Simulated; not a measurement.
# TePt (R-3m): all-electron LAPW single point

Wanted for TePt (R-3m): an all-electron LAPW single point.

The COD entry's cell or inner coordinates are ideal or old and differ from later refinements, so a difference from it is no clean test against experiment.

Program: an electronic-structure code through its Python package. Level of theory: DFT PBEsol, all-electron LAPW. These are calculated values, not measurements.

### Step 1. Starting point

Symmetry: R-3m, No. 166, trigonal system. Conventional cell: a = 3.963 Å, b = 3.963 Å, c = 19.983 Å, α = 90.00°, β = 90.00°, γ = 120.00°. Around Te (site symmetry 3m) lie 3 Pt at 2.59 Å. Pt (site symmetry 3m) has 3 Te at 2.59 Å and 3 Pt at 2.72 Å as nearest neighbours.

The script holds or builds the structure itself.

### Step 2. The script

The input, run_lapw.py:

```python
"""TePt with all its electrons on LAPW."""

import warnings

import dft as az
from ase import Atoms
from ase.io import write
import numpy as np

FILLING = "methfessel_paxton"
WIDTH_EV = 0.1
XC = "pbesol"
K_DENSITY = 4.5


def main() -> None:
    warnings.simplefilter("ignore", az.DeckWarning)

    tept = (
        az.Lattice.from_parameters(3.963132, 3.963132, 19.9831, alpha=90, beta=90, gamma=120)
        .space_group(166)
        .atom("Te", [2 / 3, 1 / 3, 0.931333])
        .atom("Pt", [0.0, 0.0, 0.870333])
        .primitive()
    )

    calc = (
        tept.calculation()
        .occupations(FILLING, width=WIDTH_EV)  # smearing steadies the SCF of a metal
        .functional(XC)
        .kpoints(density=K_DENSITY)
        .pseudopotentials("all_electron", lapw=True)
        .forces()
    )
    session = calc.session()
    planned = session.plan(threads=1)
    outcome = planned.execute()
    report = outcome.report

    n_atoms = len(report["lattice"]["sites"])
    print("F =", round(report["free_energy_ev"], 4), "eV for", n_atoms, "atoms")
    print("E(sigma -> 0) =", round(report["energy_sigma0_ev"], 4), "eV, TS =", round(report["entropy_ts_ev"], 5), "eV")
    print("closed by", report["closed_by"], "after", report["n_iterations"], "iterations")

    image = Atoms([s.symbol for s in outcome.lattice.sites], positions=[s.position_ang for s in outcome.lattice.sites], cell=outcome.lattice.cell_ang, pbc=True)
    write("final.extxyz", image)

    # forces, one row an atom
    forces = np.array(report["forces_ev_ang"])
    norms = np.linalg.norm(forces, axis=1)
    print("largest force {:.4f} eV/A on atom {}".format(norms.max(), norms.argmax()))
    print(np.array2string(forces, precision=4, suppress_small=True))

    errors = report["lapw_basis_errors"]
    print(f"estimated basis error {1000 * errors['total_ev_per_atom']:.3f} meV/atom, target {1000 * errors['basis_error_target_ev_per_atom']:.3f}")
    for sphere in errors["spheres"]:
        print(f"  {sphere['species']:2s} muffin-tin radius {sphere['muffin_tin_radius_ang']:.3f} A, core shells {sphere['core_shells']}")


if __name__ == "__main__":
    main()
```

### Step 3. The input behind the calls

The engine receives this input:

```yaml
crystal:
  lattice:
    a: 3.963132
    b: 3.963132
    c: 19.9831
    alpha: 90.0
    beta: 90.0
    gamma: 120.0
  space_group: 166
  atoms:
    - { symbol: Te, position: [0.6666666666666666, 0.3333333333333333, 0.931333] }
    - { symbol: Pt, position: [0.0, 0.0, 0.870333] }
  reduce_to_primitive: true
kpoints:
  mp_grid:
    kspacing: 0.2222222222222222
hamiltonian:
  xc: pbesol
  pseudopotentials:
    kind: all_electron
    lapw: {}
scf:
  occupations:
    method: methfessel_paxton
    width: 0.1
output:
  forces: true
```

### Step 4. Launch

Started as:

```console
> python run_lapw.py
```

Standard output:

```text
F = -1371249.5408 eV for 4 atoms
E(sigma -> 0) = -1371249.541 eV, TS = -0.00082 eV
closed by deck_thresholds after 7 iterations
largest force 0.1599 eV/A on atom 2
[[-0.      0.      0.0324]
 [ 0.     -0.     -0.0324]
 [-0.      0.     -0.1599]
 [ 0.     -0.      0.1599]]
estimated basis error 0.099 meV/atom, target 0.250
  Te muffin-tin radius 1.287 A, core shells 6
  Pt muffin-tin radius 1.306 A, core shells 7
```

Run time: 3.5 min. Hardware: 1 thread of Arm Neoverse V1, shared host; peak memory 1.8 GiB.

final.extxyz, as written:

```xyz
4
Lattice="1.9815660000000006 1.1440576635170105 6.661033333333333 -1.981565999999999 1.1440576635170105 6.661033333333333 -2.582631572410694e-16 -2.288115327034019 6.661033333333333" Properties=species:S:1:pos:R:3 pbc="T T T"
Te       0.00000000       0.00000000      11.94988714
Te       0.00000000       0.00000000       8.03321286
Pt       0.00000000       0.00000000      17.39195137
Pt       0.00000000       0.00000000       2.59114863
```

### Step 5. What the engine kept of the run

The report of the run holds:

| item | value |
| --- | --- |
| SCF cycles in all | 7 |
| k-points solved | 85 |
| plane waves | 1401 |
| bands | 87 |
| valence electrons | 144 |
| free energy (eV) | -1371249.54078 |
| Fermi level (eV) | 17.723 |
| lowest empty less highest filled level on the mesh, by band count (eV) | -2.339 |

### Step 6. Results

| quantity | value |
| --- | --- |
| free energy | -1371249.5408 eV (-342812.3852 eV/atom) |
| gap on the mesh | none |
| largest force | 0.160 eV/Å |

Filled and empty levels meet on the mesh: no gap at this level. Forces reach 0.16 eV/Å, so the atoms aren't at rest. Reading the output:
- All-electron totals depend on functional, relativistic treatment and basis; only differences at equal settings carry meaning.
- Under cold or Methfessel-Paxton smearing the entropy term is a generalised one and can be negative.
- The mesh is modest for a metal, so energies can be off by several to tens of meV an atom and pressures by half a GPa or more; differences at equal mesh fare better.
- Of the deposited cell: the entry's cell lengths or inner coordinates differ somewhat from later room-temperature determinations.
- Spin-orbit coupling, which matters for elements this heavy, is left out.
